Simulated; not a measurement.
# CH₇NSiTe: trial inputs and their diagnosis

Aim: try 3 inputs for CH₇NSiTe as typed, read how each ends, and find what has to change.

The runs use an electronic-structure code, Gaussian basis; the settings change from run to run.

### 1 The relaxed structure

The structure was relaxed beforehand with PBE0-D4 in a triple-zeta def2 set. Te takes a core potential in def2 sets; no spin-orbit term is included.

SMILES `C[Te][SiH2]N`, 11 atoms, charge 0, spin multiplicity 1.

Atoms are counted from 1 here; the program's logs count them from 0.

Bond lengths: C1–Te2 2.150 Å, C1–H5 1.087 Å, C1–H6 1.088 Å, C1–H7 1.088 Å, Te2–Si3 2.481 Å, Si3–N4 1.715 Å, Si3–H8 1.486 Å, Si3–H9 1.491 Å, N4–H10 1.007 Å, N4–H11 1.007 Å. Angles: Te2–C1–H5 109.7°, Te2–C1–H6 107.3°, Te2–C1–H7 108.4°, H5–C1–H6 110.3°, H5–C1–H7 110.9°, H6–C1–H7 110.2°, C1–Te2–Si3 93.7°, Te2–Si3–N4 109.5°, Te2–Si3–H8 113.0°, Te2–Si3–H9 103.8°, N4–Si3–H8 105.2°, N4–Si3–H9 116.8°, H8–Si3–H9 108.8°, Si3–N4–H10 120.6°, Si3–N4–H11 121.2°, H10–N4–H11 112.3°.

### 2 Try 1

File in.yaml:

```yaml
crystal:
  periodic: [false, false, false]
  atoms:
    - {symbol: C, position_ang: [-1.443001, 1.335115, -0.532169]}
    - {symbol: Te, position_ang: [-0.640046, 1.145428, 1.459211]}
    - {symbol: Si, position_ang: [0.582475, -0.969093, 0.914361]}
    - {symbol: N, position_ang: [1.570431, -0.727318, -0.431260]}
    - {symbol: H, position_ang: [-2.351172, 0.683968, -0.604358]}
    - {symbol: H, position_ang: [-1.760568, 2.375336, -0.611960]}
    - {symbol: H, position_ang: [-0.651484, 1.091261, -1.228521]}
    - {symbol: H, position_ang: [-0.309705, -2.124605, 0.500819]}
    - {symbol: H, position_ang: [1.235114, -1.402388, 2.229332]}
    - {symbol: H, position_ang: [1.799776, -1.455137, -1.116220]}
    - {symbol: H, position_ang: [2.282913, -0.027828, -0.460294]}
basis:
  gaussian: {orbitals: def2-mTZVPP, final_grid: {core_spheres: 1, valence_spheres: 1, degree: 3}}
magnetization: {spin_polarized: true, initial_magnetization: 2}
hamiltonian: {xc: {name: r2SCAN}}
accuracy: high
output: {forces: true}
```

Command:

```bash
dft run in.yaml --threads 4 --pin off --events-out ev --progress --plain --max-ram 10444MiB
```

The program printed, cut to the lines that bear on the results:

```text
Functional definition: r2SCAN
  name "r2SCAN"
  cite "Furness, Kaplan, Ning, Perdew & Sun, J. Phys. Chem. Lett. 11, 8208 (2020) doi:10.1021/acs.jpclett.0c02405"
  cite "Furness, Kaplan, Ning, Perdew & Sun, J. Phys. Chem. Lett. 11, 9248 (2020) doi:10.1021/acs.jpclett.0c03077"
  parent r2scan
[...]
3076 factors; integrals over basis functions are off by at most 2.3e-8 eV
[...]
mean field -17924.44949460 eV, -658.7113692984 hartree, gradient 3.2e-8 eV, S^2 3.715338; 10 other end points of the search recorded, 0 dependent functions left out
[...]
reference -17924.44950122 eV, -658.7113695416 hartree; 30, 28 occupied and 111, 113 virtual orbitals, 3076 factors
Total energy: -17924.44950122 eV, -658.7113695416 hartree
Atom 0 at    -1.443001     1.335115    -0.532169 Å, force    77.217077    56.934404     1.553930 eV/Å
Atom 1 at    -0.640046     1.145428     1.459211 Å, force   -45.810180   -51.620070    27.680079 eV/Å
Atom 2 at     0.582475    -0.969093     0.914361 Å, force    51.330746     4.076799   -19.756037 eV/Å
Atom 3 at     1.570431    -0.727318    -0.431260 Å, force   -54.413992    82.219613   -70.996060 eV/Å
Atom 4 at    -2.351172     0.683968    -0.604358 Å, force     5.360630     1.455581     7.615889 eV/Å
Atom 5 at    -1.760568     2.375336    -0.611960 Å, force   -20.365878    -9.279881     1.788883 eV/Å
Atom 6 at    -0.651484     1.091261    -1.228521 Å, force    -9.405531   -16.490397    -4.664255 eV/Å
Atom 7 at    -0.309705    -2.124605     0.500819 Å, force    -0.341475     6.637228    12.000024 eV/Å
Atom 8 at     1.235114    -1.402388     2.229332 Å, force   -16.811659    11.484487    -8.691024 eV/Å
Atom 9 at     1.799776    -1.455137    -1.116220 Å, force    39.143391   -62.880375    67.919641 eV/Å
Atom 10 at     2.282913    -0.027828    -0.460294 Å, force   -25.903129   -22.537389   -14.451070 eV/Å
Dipole moment:    -1.400385    -0.140484     2.601386 e Å
```

Run time: 23 s. Hardware: 4 threads of Arm Neoverse V2, shared host; peak memory 0.58 GiB.

Diagnosis: The run converged, but a converged run isn't a right one. The integration grid is far too coarse. It also asks for charge 0 and multiplicity 3, another species or state than the molecule above. Its coordinates are also moved off the relaxed structure (shortest distance 1.00 Å, against 1.01 Å), and have to be restored too. Its energy carries the error of the grid. Fix: drop final_grid and take the default grid, and set charge and spin to those of the species named.

### 3 Try 2

File in.yaml:

```yaml
crystal:
  periodic: [false, false, false]
  atoms:
    - {symbol: C, position_ang: [-1.426926, 1.267035, -0.519078]}
    - {symbol: Te, position_ang: [-0.728145, 1.101817, 1.384328]}
    - {symbol: Si, position_ang: [0.544006, -0.936537, 0.864587]}
    - {symbol: N, position_ang: [1.715353, -0.826737, -0.355184]}
    - {symbol: H, position_ang: [-2.259799, 0.750144, -0.550370]}
    - {symbol: H, position_ang: [-1.737942, 2.355808, -0.529685]}
    - {symbol: H, position_ang: [-0.658420, 1.191195, -1.137830]}
    - {symbol: H, position_ang: [-0.441938, -2.123847, 0.500865]}
    - {symbol: H, position_ang: [1.125692, -1.381500, 2.300423]}
    - {symbol: H, position_ang: [1.669759, -1.451456, -0.987443]}
    - {symbol: H, position_ang: [2.281802, 0.063115, -0.462970]}
basis:
  gaussian: {orbitals: def2-SVPD}
hamiltonian: {xc: {name: HF}}
correlation: {active_space: {window: {electrons: 6, orbitals: 2}}}
scf: {lower_state_search: full}
output: {forces: true}
```

Same command.

The program printed:

```text
Functional definition: HF
  name "HF"
  cite "Fock, Z. Phys. 61, 126 (1930) doi:10.1007/BF01340294"
  parent pbe
  exchange = exact_x
  correlation = 0
1623 factors; integrals over basis functions are off by at most 1.1e-3 eV
mean field evaluation 1: about -17742.5958 eV, gradient 3.4e1 eV
mean field evaluation 2: about -17742.7279 eV, gradient 3.4e1 eV
mean field evaluation 4: about -17745.6277 eV, gradient 3.2e0 eV
mean field evaluation 8: about -17745.6703 eV, gradient 1.6e-1 eV
mean field -17745.67046468 eV, -652.1413611297 hartree, gradient 1.8e-6 eV, S^2 0.000000; 0 other end points of the search recorded, 0 dependent functions left out
reference -17745.67046468 eV, -652.1413611297 hartree; 29, 29 occupied and 126, 126 virtual orbitals, 1623 factors
Error: 6 electrons in 2 orbitals form no window around the highest filled level of the reference
```

Run time: 1.4 s. Hardware: 4 threads of Arm Neoverse V2, shared host; peak memory 0.46 GiB.

Diagnosis: The run stopped with an error. The active space doesn't fit the electrons. Its coordinates are also moved off the relaxed structure (shortest distance 0.89 Å, against 1.01 Å), and have to be restored too. Cure: choose a window whose electrons and orbitals fit the reference.

### 4 Try 3

File in.yaml:

```yaml
crystal:
  periodic: [false, false, false]
  atoms:
    - {symbol: C, position_ang: [-1.635644, 1.114709, -0.460493]}
    - {symbol: Te, position_ang: [-0.918760, 0.982013, 1.483174]}
    - {symbol: Si, position_ang: [0.360969, -0.892903, 0.851806]}
    - {symbol: N, position_ang: [1.659113, -0.655010, -0.460148]}
    - {symbol: H, position_ang: [-2.510631, 0.774788, -0.751025]}
    - {symbol: H, position_ang: [-1.860627, 2.267283, -0.685027]}
    - {symbol: H, position_ang: [-0.783246, 1.196172, -0.981255]}
    - {symbol: H, position_ang: [-0.398672, -1.930830, 0.458165]}
    - {symbol: H, position_ang: [1.362862, -1.154323, 1.931264]}
    - {symbol: H, position_ang: [1.800795, -1.257921, -0.921781]}
    - {symbol: H, position_ang: [2.187907, -0.316303, -0.455259]}
basis:
  gaussian: {orbitals: x2c-TZVPPall}
magnetization: {spin_polarized: true, initial_magnetization: 4}
hamiltonian: {xc: {name: wB97}}
output: {forces: true}
```

The command is unchanged.

The program printed, cut to the lines that bear on the results:

```text
Functional definition: wB97
  name "wB97"
  cite "Chai & Head-Gordon, J. Chem. Phys. 128, 084106 (2008) doi:10.1063/1.2834918"
  cite "Becke, J. Chem. Phys. 107, 8554 (1997) doi:10.1063/1.475007"
[...]
  # The coefficients of nought are those of the uniform gas.
[...]
      + integral(e_c_pw_opposite_spin*poly(b97_u_opposite, 1, cos1, cos2, cos3, cos4))
1551 factors; their error is unknown
458 factors; integrals over basis functions are off by at most 2.4e-5 eV
[...]
mean field -195404.33001702 eV, -7180.9766783134 hartree, gradient 2.5e-6 eV, S^2 6.019896; 6 other end points of the search recorded, 0 dependent functions left out
[...]
reference -195404.33001276 eV, -7180.9766781569 hartree; 45, 41 occupied and 217, 221 virtual orbitals, 1551 factors
Total energy: -195404.33001276 eV, -7180.9766781569 hartree
Relativity: scalar
[...]
Atom 1 at    -0.918760     0.982013     1.483174 Å, force    -0.357208     2.598882     4.935677 eV/Å
Atom 2 at     0.360969    -0.892903     0.851806 Å, force     0.534512     0.471558     1.400146 eV/Å
Atom 3 at     1.659113    -0.655010    -0.460148 Å, force   -60.306221   -20.593351    12.548542 eV/Å
Atom 4 at    -2.510631     0.774788    -0.751025 Å, force    -3.878626    -3.000236    -1.984501 eV/Å
Atom 5 at    -1.860627     2.267283    -0.685027 Å, force    -0.029769    -1.633854     1.421326 eV/Å
Atom 6 at    -0.783246     1.196172    -0.981255 Å, force     3.023277    -1.463857    -2.920139 eV/Å
Atom 7 at    -0.398672    -1.930830     0.458165 Å, force    -1.419479    -2.715050    -1.682112 eV/Å
Atom 8 at     1.362862    -1.154323     1.931264 Å, force     0.752944     0.309437    -0.255556 eV/Å
Atom 9 at     1.800795    -1.257921    -0.921781 Å, force     3.206346   -19.793836   -15.042946 eV/Å
Atom 10 at     2.187907    -0.316303    -0.455259 Å, force    58.628686    39.777154     1.779902 eV/Å
Dipole moment:     0.654993    -0.054653    -0.633136 e Å
```

Run time: 75 s. Hardware: 4 threads of Arm Neoverse V2, shared host; peak memory 1.5 GiB.

**Diagnosis.** It ended without an error, which proves nothing about the input. The spin is set far too high for this molecule. Its coordinates are also moved off the relaxed structure (shortest distance 0.63 Å, against 1.01 Å), and have to be restored too. It asks for 4 unpaired electrons; the ground state has 0. Its energy belongs to an excited spin state, not the ground state. To mend it, set initial_magnetization back to that of the ground state.

### 5 How the tries ended

| try | level | ended | cause | time |
| --- | --- | --- | --- | --- |
| 1 | r2SCAN/def2-mTZVPP | converged | the integration grid is far too coarse | 23 s |
| 2 | HF/def2-SVPD | stopped by an error | the active space doesn't fit the electrons | 1.4 s |
| 3 | wB97/x2c-TZVPPall | converged | the spin is set far too high for this molecule | 75 s |

In words: 2 converged, 1 stopped by an error. The dangerous case is the input that converges on a wrong geometry, charge, spin, basis or grid: often only a look at the input shows it.
